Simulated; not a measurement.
# LiNbO2: a test of stability by relaxation

This session takes LiNbO2 and sets out to disturb the structure and relax it again.

Program: an electronic-structure code. Level of theory: DFT r2SCAN, scalar-relativistic, plane waves, PAW. These are calculated values, not measurements.

2 further runs of the same task are left out: 2 set aside as unsound or not needed.

## (1) The starting structure

The structure is hexagonal, space group P6_3/mmc (No. 194). The conventional cell has a = 2.903 Å, b = 2.903 Å, c = 10.435 Å, α = 90.00°, β = 90.00°, γ = 120.00°. Li (site symmetry -3m) is surrounded by 6 O at 2.11 Å. Nb (site symmetry -6m2) is surrounded by 6 O at 2.14 Å. O (site symmetry 3m) has 3 Li at 2.11 Å and 3 Nb at 2.14 Å as nearest neighbours.

Coordinates:

```
Li Nb O
1.0
     2.90335    0.00000    0.00000
    -1.45168    2.51438    0.00000
     0.00000    0.00000   10.43531
Li Nb O
2 2 4
Direct
  0.00000 0.00000 0.00000
  0.00000 0.00000 0.50000
  0.33333 0.66667 0.75000
  0.66667 0.33333 0.25000
  0.33333 0.66667 0.12318
  0.66667 0.33333 0.62318
  0.33333 0.66667 0.37682
  0.66667 0.33333 0.87682
```

This cell was relaxed beforehand with the same method: volume 9.52 Å³/atom, gap on the mesh 1.84 eV.

## (2) The undisturbed cell

Input file input.yaml:

```yaml
crystal:
  lattice:
    - [2.903350648, 0.0, 0.0]
    - [-1.451675324, 2.5143754173, 0.0]
    - [0.0, 0.0, 10.4353057104]
  atoms:
    - { symbol: Li, position: [0.0, 0.0, 0.0] }
    - { symbol: Li, position: [0.0, 0.0, 0.5] }
    - { symbol: Nb, position: [0.3333333333, 0.6666666667, 0.75] }
    - { symbol: Nb, position: [0.6666666667, 0.3333333333, 0.25] }
    - { symbol: O, position: [0.3333333333, 0.6666666667, 0.1231766285] }
    - { symbol: O, position: [0.6666666667, 0.3333333333, 0.6231766285] }
    - { symbol: O, position: [0.3333333333, 0.6666666667, 0.3768233715] }
    - { symbol: O, position: [0.6666666667, 0.3333333333, 0.8768233715] }
basis:
  ecutwfc: 500
kpoints:
  mp_grid: { grid: [12, 12, 2] }
hamiltonian:
  xc: r2scan
scf:
  occupations: { method: gaussian, width: 0.05 }
output:
  forces: true
  stress: true
  eigenvalues: true
  write_density: true
  write_potential: true
  elf: true
  volumetric_format: npy
```

The run is started by

```bash
$ dft run input.yaml --threads 2 --pin off --max-ram 5120MiB --backend cpu --events-out ev --progress --plain --runs-dir out
```

What it wrote:

```text
Warning: RAYON_NUM_THREADS=2 ignored (pool sized by the plan → 2); use --threads N
Engine: dft, x86_64-unknown-linux-gnu
Pseudopotentials: kind: paw
Pseudopotential: Li, paw, valence charge 3, recommended cutoff 500 eV (meta_gga), Li.paw
Pseudopotential: Nb, paw, valence charge 13, recommended cutoff 500 eV (meta_gga), Nb.paw
Pseudopotential: O, paw, valence charge 6, recommended cutoff 500 eV (meta_gga), O.paw
Functional definition: r2SCAN
  parameter k0 = 0.174
  parameter k1 = 0.065
  parameter a1 = 4.9479
  exchange = r2scan_x(k0 = k0, k1 = k1, a1 = a1)
  correlation = r2scan_c
Crystal: 8 atoms, lattice volume = 76.179 Å³
Basis set: ecut = 500 eV, 1911 PW (Γ), exchange–correlation on 96×96×320 points (64 copies of the dense FFT grid, shifted against one another)
Bands: 36, of which v1, the nominal top of the filled ones, is band 28 counted from 1 (27 counted from 0)
Symmetry: 24 space group operations
Space group: P63/mmc (ITA 194), of the structure as read, at distance tolerance 4.2e-5 Å
k-points: 38 of 288
Non-local potential: Li, projectors of the file, l = 0: 3, l = 1: 2, l = 2: 1
Non-local potential: Nb, projectors of the file, l = 0: 3, l = 1: 2, l = 2: 2, l = 3: 1
Non-local potential: O, projectors of the file, l = 0: 2, l = 1: 2, l = 2: 1
PAW form: soft (Blöchl's): semilocal exchange-correlation on the pseudo side does not see the compensation charge
PAW frozen core: Nb, regenerated for the run's functional (the file was generated under x = pbe(κ = 0.804, μ = 0.2195149727645171), c = pbe(β = 0.06672455060314922))
PAW frozen core: O, regenerated for the run's functional (the file was generated under x = pbe(κ = 0.804, μ = 0.2195149727645171), c = pbe(β = 0.06672455060314922))
PAW one-centre angular grid: Li, 302 points (default); XC on 327 of its mesh's 2665 points in the sphere
PAW one-centre angular grid: Nb, 590 points (default); XC on 160 Gauss nodes
PAW one-centre angular grid: O, 302 points (default); XC on 160 Gauss nodes
Initial density: superposition of atomic densities (neutral atoms: chi_scale 0, normalization atom), corrected by the library's trained network
Initial wavefunctions: pseudopotential atomic-orbital guess
Functional: x = r2scan, c = r2scan; τ floored in thin density (d = 2e-4 eV/Å³)
SCF iter   1: F=—  HF=-11822.124521 eV  |F-HF|=—  |Δ(HF+E_count)|=         —  Δρ=1.49e-2  dr2=1.47e-1  dr2_τ=3.46e-1  ethr=1.77e-3  ⟨swp⟩=6.5  Hψ=5580  notcnv=0  defer=2
preconditioner: auto → Resta (q_TF=auto, 2.592 Å⁻¹)  ε∞=5.2  [insulator: Δε(μ)=1.842 eV  Ē_g=12.409 eV  σ=0.050 eV  W_gap=1.00  n_scr=26 (ndim 8)  ℏωp=25.5 eV  f_vac=0.000  D(μ)=0.00/eV (n_scr^D=0)  ε∞_Penn≈5.2]
SCF iter   2: F=—  HF=-11822.313706 eV  |F-HF|=—  |Δ(HF+E_count)|=   1.89e-1  Δρ=7.75e-3  dr2=1.71e-2  dr2_τ=5.22e-3  ethr=2.62e-4  ⟨swp⟩=2.2  Hψ=2561  notcnv=0  defer=110
SCF iter   3: F=—  HF=-11822.318631 eV  |F-HF|=—  |Δ(HF+E_count)|=   4.93e-3  Δρ=2.85e-3  dr2=2.74e-3  dr2_τ=3.41e-4  ethr=3.06e-5  ⟨swp⟩=2.8  Hψ=2085  notcnv=0  defer=110
SCF iter   4: F=—  HF=-11822.319857 eV  |F-HF|=—  |Δ(HF+E_count)|=   1.23e-3  Δρ=4.68e-4  dr2=1.01e-4  dr2_τ=1.49e-5  ethr=4.89e-6  ⟨swp⟩=2.7  Hψ=2143  notcnv=0  defer=110
SCF iter   5: F=—  HF=-11822.319920 eV  |F-HF|=—  |Δ(HF+E_count)|=   6.23e-5  Δρ=1.23e-4  dr2=1.10e-5  dr2_τ=7.12e-7  ethr=1.80e-7  ⟨swp⟩=2.1  Hψ=1884  notcnv=0  defer=110
SCF iter   6: F=—  HF=-11822.319922 eV  |F-HF|=—  |Δ(HF+E_count)|=   2.30e-6  Δρ=4.27e-5  dr2=1.49e-6  dr2_τ=9.42e-8  ethr=1.96e-8  ⟨swp⟩=2.0  Hψ=1950  notcnv=0  defer=110
SCF iter   7: F=—  HF=-11822.319922 eV  |F-HF|=—  |Δ(HF+E_count)|=   1.27e-7  Δρ=1.20e-5  dr2=1.12e-7  dr2_τ=2.46e-9  ethr=2.66e-9  ⟨swp⟩=2.5  Hψ=1809  notcnv=0  defer=110
SCF iter   8: F=-11822.319922 eV  HF=-11822.319922 eV  |F-HF|=7.44e-10  |Δ(HF+E_count)|=   4.88e-9  Δρ=1.67e-6  dr2=2.02e-9  dr2_τ=7.99e-11  ethr=1.79e-10  ⟨swp⟩=12.0  Hψ=8196  notcnv=0
SCF 1 converged in 8 iterations: F = -11822.319922 eV  dr2 = 2.02e-9
SCF converged after 8 iterations
Free energy (F): -11822.319922 eV
Harris-Foulkes:  -11822.319922 eV  (|F-HF|=7.44e-10)
Internal energy: -11822.319922 eV  (E = F + TS)
E sigma→0 (E₀):  -11822.319922 eV
Fermi energy:    14.292882 eV
--- Per-component energies (eV) ---
  E_band       = -375.772544
  E_kinetic    = 1546.681478
  E_local      = -3235.201851  (includes V_loc(G=0)·N_el)
  E_nonlocal   = 357.776608
  E_hartree    = 1111.873473
  E_xc         = -659.710607
  E_vxc        = -933.108384  (∫ρ·V_xc dr)
  E_paw        = -6862.786631  (= ΣΔE_a)
  E_vpaw       = -394.010049  (= ΣTr[D̂ρ^β])
  E_aug_tail   = 0.003815  (compensation charges beyond the density's cutoff)
  E_vtau       = 58.338156  (kinetic-family band-sum trace: ∫τ·v_τ [+ j·A + Jᵃ·Aᵃ] dr)
  E_ewald      = -4080.443581
  E_core_change = -0.512625  (= ΣΔE_core)
  E_smearing   = -0.000000  (= −TS)
  E_closure    = -0.000000  (closes the sum)
  Σ components = -11822.319922   (vs F -11822.319922, Δ=0.00e0)
--- Forces (eV/Å), atoms counted from 1 ---
  atom   1  Li    -0.00000000    -0.00000000     0.00000000
  atom   2  Li    -0.00000000     0.00000000     0.00000000
  atom   3  Nb    -0.00000000     0.00000000     0.00000000
  atom   4  Nb     0.00000000    -0.00000000     0.00000000
  atom   5  O     -0.00000000    -0.00000000     0.00134139
  atom   6  O     -0.00000000     0.00000000     0.00134139
  atom   7  O      0.00000000    -0.00000000    -0.00134139
  atom   8  O      0.00000000     0.00000000    -0.00134139
  max |Σ_I F_I| component: 5.55e-17 eV/Å
--- Stress (GPa, compression-positive) ---
       -0.021627       0.000000      -0.000000
        0.000000      -0.021627      -0.000000
       -0.000000      -0.000000      -0.006839
  P = ⅓ Tr σ = -0.0167 GPa (-0.167 kbar)
--- Band table (eV; the first three rows and the last of 38) ---
  k-point 0: bands = ["-44.2496", "-44.2496", "-33.8495", "-33.8492", "-19.9084", "-19.9070", "-18.9452", "-18.9452", "-18.9452", "-18.9452", "-8.2425", "-8.0527", "-7.0330", "-6.7957", "5.1247", "6.0797", "7.9236", "8.0625", "8.0625", "8.1079", "8.1079", "8.7680", "8.7680", "8.8555", "8.8555", "9.5324", "12.9304", "13.3715", "15.2152", "15.2152", "15.3017", "15.3017", "16.7388", "16.7388", "16.8279", "16.8279"]
  k-point 1: bands = ["-44.2496", "-44.2496", "-33.8493", "-33.8493", "-19.9077", "-19.9077", "-18.9452", "-18.9452", "-18.9452", "-18.9452", "-8.1563", "-8.1563", "-6.9058", "-6.9058", "5.5041", "5.5041", "8.0839", "8.0839", "8.0839", "8.0839", "8.7891", "8.7891", "8.8129", "8.8129", "8.8129", "8.8129", "13.1919", "13.1919", "15.2585", "15.2585", "15.2585", "15.2585", "16.7829", "16.7829", "16.7829", "16.7829"]
  k-point 2: bands = ["-44.2361", "-44.2361", "-33.8478", "-33.8475", "-19.8818", "-19.8803", "-19.0525", "-19.0525", "-18.9659", "-18.9659", "-8.1584", "-7.9679", "-7.0557", "-6.8240", "5.2433", "6.2123", "7.7087", "7.8153", "7.8948", "8.1296", "8.1982", "8.5069", "8.6491", "8.7600", "8.9399", "9.5851", "12.8677", "13.0809", "15.2846", "15.2898", "15.3898", "15.4010", "16.5950", "16.6716", "16.8795", "16.9581"]
  k-point 37: bands = ["-44.0177", "-44.0177", "-33.8205", "-33.8205", "-20.0715", "-20.0715", "-19.8301", "-19.8301", "-19.4379", "-19.4379", "-7.3560", "-7.3560", "-6.8319", "-6.8319", "5.5694", "5.5694", "6.6853", "6.6853", "6.9577", "6.9577", "7.4480", "7.4480", "8.3365", "8.3365", "8.3827", "8.3827", "12.7667", "12.7667", "15.6666", "15.6666", "17.7042", "17.7042", "17.9727", "17.9727", "17.9861", "17.9861"]
```

It took 2.9 s on 2 threads of AMD EPYC 9R45 (Zen 5), shared host; peak memory 0.68 GiB.

Density in a lattice plane of the grid's cell (edges 2.90 and 10.44 Å, at 0.333 of the third edge), which holds Nb and O.

Values in e/Å³, 12 rows by 6 columns:
```
0.25 0.09 0.25 1.72 4.33 1.71
0.37 0.22 0.37 1.62 3.70 1.62
0.74 1.36 0.74 0.28 0.24 0.28
0.37 0.23 0.37 1.65 3.78 1.64
0.25 0.09 0.25 1.70 4.37 1.69
0.06 0.07 0.06 0.08 0.11 0.08
0.25 0.40 0.25 0.11 0.07 0.11
0.37 0.46 0.37 0.66 1.32 0.66
0.74 0.29 0.74 4.37 4.24 4.36
0.37 0.46 0.37 0.63 1.27 0.63
0.25 0.40 0.25 0.11 0.07 0.11
0.06 0.07 0.06 0.08 0.10 0.08
```
Columns run along the first of these edges and rows up along the second, over one cell in 6 and 12 even steps from the bottom left corner. Atoms in the plane (fractional): Nb at (0.67, 0.25), O at (0.67, 0.62), O at (0.67, 0.88).

ELF in the same plane.

Values, 12 rows by 6 columns:
```
0.51 0.05 0.51 0.83 0.77 0.83
0.23 0.05 0.23 0.78 0.73 0.78
0.36 0.61 0.36 0.09 0.10 0.09
0.24 0.06 0.24 0.77 0.72 0.77
0.51 0.05 0.51 0.83 0.79 0.83
0.03 0.02 0.02 0.12 0.24 0.11
0.52 0.67 0.51 0.13 0.06 0.13
0.24 0.51 0.24 0.27 0.65 0.27
0.36 0.21 0.36 0.73 0.08 0.73
0.23 0.51 0.23 0.27 0.67 0.27
0.51 0.67 0.51 0.12 0.06 0.12
0.03 0.02 0.02 0.09 0.22 0.08
```
Columns run along the first of these edges and rows up along the second, over one cell in 6 and 12 even steps from the bottom left corner. Atoms in the plane (fractional): Nb at (0.67, 0.25), O at (0.67, 0.62), O at (0.67, 0.88).

Both are smooth fields of the valence electrons: close to the nuclei they are not physical.

The highest ELF values outside the cores: 0.86 in the shell around O, 0.6 Å from O; 0.86 beside O, off the lines to its neighbours, 0.7 Å from O; 0.81 between the atoms, 1.7 Å from Nb.

Reference values: F = -11822.3199 eV; pressure -0.02 GPa; largest force 0.001 eV/Å; gap on the mesh 1.84 eV.

## (3) Breaking the symmetry

All atoms moved at random, sigma 0.15 Å a component, cell strained at random, sigma 0.03. Displacements in the unstrained cell, with the mean shift removed:

| atom | ux (Å) | uy (Å) | uz (Å) |
| --- | --- | --- | --- |
| Li1 | 0.096 | 0.061 | 0.458 |
| Li2 | -0.165 | -0.007 | 0.029 |
| Nb3 | -0.005 | -0.258 | -0.252 |
| Nb4 | -0.160 | 0.075 | 0.046 |
| O5 | -0.020 | -0.048 | -0.067 |
| O6 | 0.042 | -0.024 | -0.191 |
| O7 | 0.063 | -0.009 | 0.013 |
| O8 | 0.148 | 0.211 | -0.035 |

Strain (xx, yy, zz, yz, xz, xy; engineering shear): (-0.0328, 0.0230, -0.0098, -0.0034, 0.0762, -0.0768).

## (4) Single point of the disturbed structure

Input file input.yaml:

```yaml
crystal:
  lattice:
    - [2.8081118386, -0.1114592569, 0.1105632878]
    - [-1.5005824673, 2.6278408772, -0.0595556329]
    - [0.3973897227, -0.0177381551, 10.3331125979]
  atoms:
    - { symbol: Li, position: [0.0453681015, 0.0244424189, 0.0438464081] }
    - { symbol: Li, position: [-0.0581746575, -0.0029126357, 0.5027487256] }
    - { symbol: Nb, position: [0.280481288, 0.5640830316, 0.725823593] }
    - { symbol: Nb, position: [0.6263964129, 0.3629909797, 0.2544441131] }
    - { symbol: O, position: [0.3167899931, 0.6474514938, 0.1167439255] }
    - { symbol: O, position: [0.6762584998, 0.3237174202, 0.6048952857] }
    - { symbol: O, position: [0.3532176872, 0.6630221645, 0.3780408623] }
    - { symbol: O, position: [0.7596626751, 0.417205127, 0.8734570866] }
basis:
  ecutwfc: 500
kpoints:
  mp_grid: { grid: [12, 12, 2] }
hamiltonian:
  xc: r2scan
scf:
  occupations: { method: gaussian, width: 0.05 }
output:
  forces: true
  stress: true
  eigenvalues: true
```

The run is started by

```bash
$ dft run input.yaml --threads 2 --pin off --max-ram 5120MiB --backend cpu --events-out ev --progress --plain --runs-dir out
```

What it wrote, cut to the lines that bear on the results:

```text
Warning: RAYON_NUM_THREADS=2 ignored (pool sized by the plan → 2); use --threads N
[...]
Pseudopotentials: kind: paw
Pseudopotential: Li, paw, valence charge 3, recommended cutoff 500 eV (meta_gga), Li.paw
Pseudopotential: Nb, paw, valence charge 13, recommended cutoff 500 eV (meta_gga), Nb.paw
Pseudopotential: O, paw, valence charge 6, recommended cutoff 500 eV (meta_gga), O.paw
Functional definition: r2SCAN
[...]
Crystal: 8 atoms, lattice volume = 74.410 Å³
Basis set: ecut = 500 eV, 1899 PW (Γ), exchange–correlation on 96×96×320 points (64 copies of the dense FFT grid, shifted against one another)
Bands: 36, of which v1, the nominal top of the filled ones, is band 28 counted from 1 (27 counted from 0)
Symmetry: 1 space group operations
Space group: P1 (ITA 1), of the structure as read, at distance tolerance 4.2e-5 Å
k-points: 148 of 288 (time reversal used)
[...]
SCF converged after 12 iterations
Free energy (F): -11818.899670 eV
[...]
E sigma→0 (E₀):  -11818.898458 eV
Entropy (-TS):   -0.002424 eV (-0.303 meV/atom)
Fermi energy:    13.887193 eV
[...]
--- Forces (eV/Å), atoms counted from 1 ---
  atom   1  Li     0.11532542    -0.45361162    -2.82579761
  atom   2  Li     0.67981727    -0.26962878    -0.73470290
  atom   3  Nb     0.26396048     3.44374305     5.54012273
  atom   4  Nb     3.13748943    -1.71059574    -2.18164530
  atom   5  O      0.03747905     0.91067707     2.06158531
  atom   6  O      0.19611904    -1.80205130    -2.23614833
  atom   7  O     -3.05797562     1.29353866     1.63294891
  atom   8  O     -1.37220040    -1.41210421    -1.25636491
[...]
--- Stress (GPa, compression-positive) ---
       27.293843       6.859321     -16.996264
        6.859321      10.097136       5.459578
      -16.996263       5.459585      16.318227
  P = ⅓ Tr σ = 17.9031 GPa (179.031 kbar)
--- Band table (eV; the first three rows and the last of 148) ---
[...]
```

Run time: 16 s. Hardware: 2 threads of AMD EPYC 9R45 (Zen 5), shared host; peak memory 0.8 GiB.

## (5) Relaxing from there

Changes to input.yaml since step 4:

```diff
@@ -26 +26,5 @@
   eigenvalues: true
+relax:
+  adjacent_minimum: "off"
+  f_tol: 0.01
+  max_steps: 80
```

The run is started by

```bash
$ dft run input.yaml --threads 2 --pin off --max-ram 5120MiB --backend cpu --events-out ev --progress --plain --runs-dir out
```

What it wrote, cut to the lines that bear on the results:

```text
Warning: output.stress: scf.convergence.dr2_threshold = 1e-7 eV (the SCF's general default) is looser than the 8e-10 eV advised for a printed stress (1e-10 eV for each atom of the cell: 8). What an SCF threshold leaves in a stress goes as its square root, and in the free energy as the [...]
Warning: RAYON_NUM_THREADS=2 ignored (pool sized by the plan → 2); use --threads N
[...]
Pseudopotentials: kind: paw
Pseudopotential: Li, paw, valence charge 3, recommended cutoff 500 eV (meta_gga), Li.paw
Pseudopotential: Nb, paw, valence charge 13, recommended cutoff 500 eV (meta_gga), Nb.paw
Pseudopotential: O, paw, valence charge 6, recommended cutoff 500 eV (meta_gga), O.paw
Functional definition: r2SCAN
[...]
Crystal: 8 atoms, lattice volume = 74.410 Å³
Basis set: ecut = 500 eV, 1899 PW (Γ), exchange–correlation on 96×96×320 points (64 copies of the dense FFT grid, shifted against one another)
Bands: 36, of which v1, the nominal top of the filled ones, is band 28 counted from 1 (27 counted from 0)
Symmetry: 1 space group operations
[...]
--- Stress (GPa, compression-positive) ---
       15.976555      12.975093      -6.066339
       12.975090      -3.366599      -0.387491
       -6.066331      -0.387490       6.158107
  P = ⅓ Tr σ = 6.2560 GPa (62.560 kbar)
--- Band table (eV; the first three rows and the last of 148) ---
[...]
--- Relaxed structure (11 steps of the walk, 11 accepted, 0 SCFs on fresh bases) ---
  F+E_penalty+E_count = -11821.82370644 eV   max|allowed force component| = 2.338e-3 eV/Å
  atoms:
    - { symbol: Li, position: [-0.0001753311461760611, 0.0005334565716042874, -4.09353970645551e-5] }
    - { symbol: Li, position: [-7.290074943920588e-5, -0.00020626578963337677, 0.5000105835909849] }
    - { symbol: Nb, position: [0.32737013170818857, 0.6633033199898131, 0.7493148313872503] }
    - { symbol: Nb, position: [0.6727069359787428, 0.33660886814285257, 0.2506914116831285] }
    - { symbol: O, position: [0.37210723550341207, 0.671676745974034, 0.12280771004296484] }
    - { symbol: O, position: [0.6841039598729776, 0.3271193990134193, 0.6215125952760384] }
    - { symbol: O, position: [0.31597882089951007, 0.672800837289942, 0.37849837010673576] }
    - { symbol: O, position: [0.627981148032784, 0.3281636388079678, 0.8772054332099611] }
```

It took 2.4 min on 2 threads of AMD EPYC 9R45 (Zen 5), shared host; peak memory 0.85 GiB.

Relaxation path:

| step | E - E(step 1) (eV/cell) | largest force component (eV/Å) |
| --- | --- | --- |
| 1 | 0.0000 | 5.5403 |
| 2 | -1.8549 | 2.4610 |
| 3 | -2.7378 | 1.1826 |
| 4 | -2.9132 | 0.1343 |
| 5 | -2.9223 | 0.0568 |
| 6 | -2.9237 | 0.0085 |
| 7 | -2.9237 | 0.0085 |
| 8 | -2.9239 | 0.0142 |
| 9 | -2.9240 | 0.0025 |
| 10 | -2.9240 | 0.0026 |
| 11 | -2.9240 | 0.0023 |

Step 1 is the start.

## (6) Results

| quantity | value |
| --- | --- |
| cost of the disturbance | 427.5 meV/atom |
| end of the relaxation, from the reference | +62.0 meV/atom |
| final space group | P-1 (tolerance 0.05 Å; reference P6_3/mmc) |

In words: It ends 62.0 meV/atom above the reference, since the strained cell was held fixed. Spin polarisation is off in the runs that give these values; a magnetic solution could lie lower.
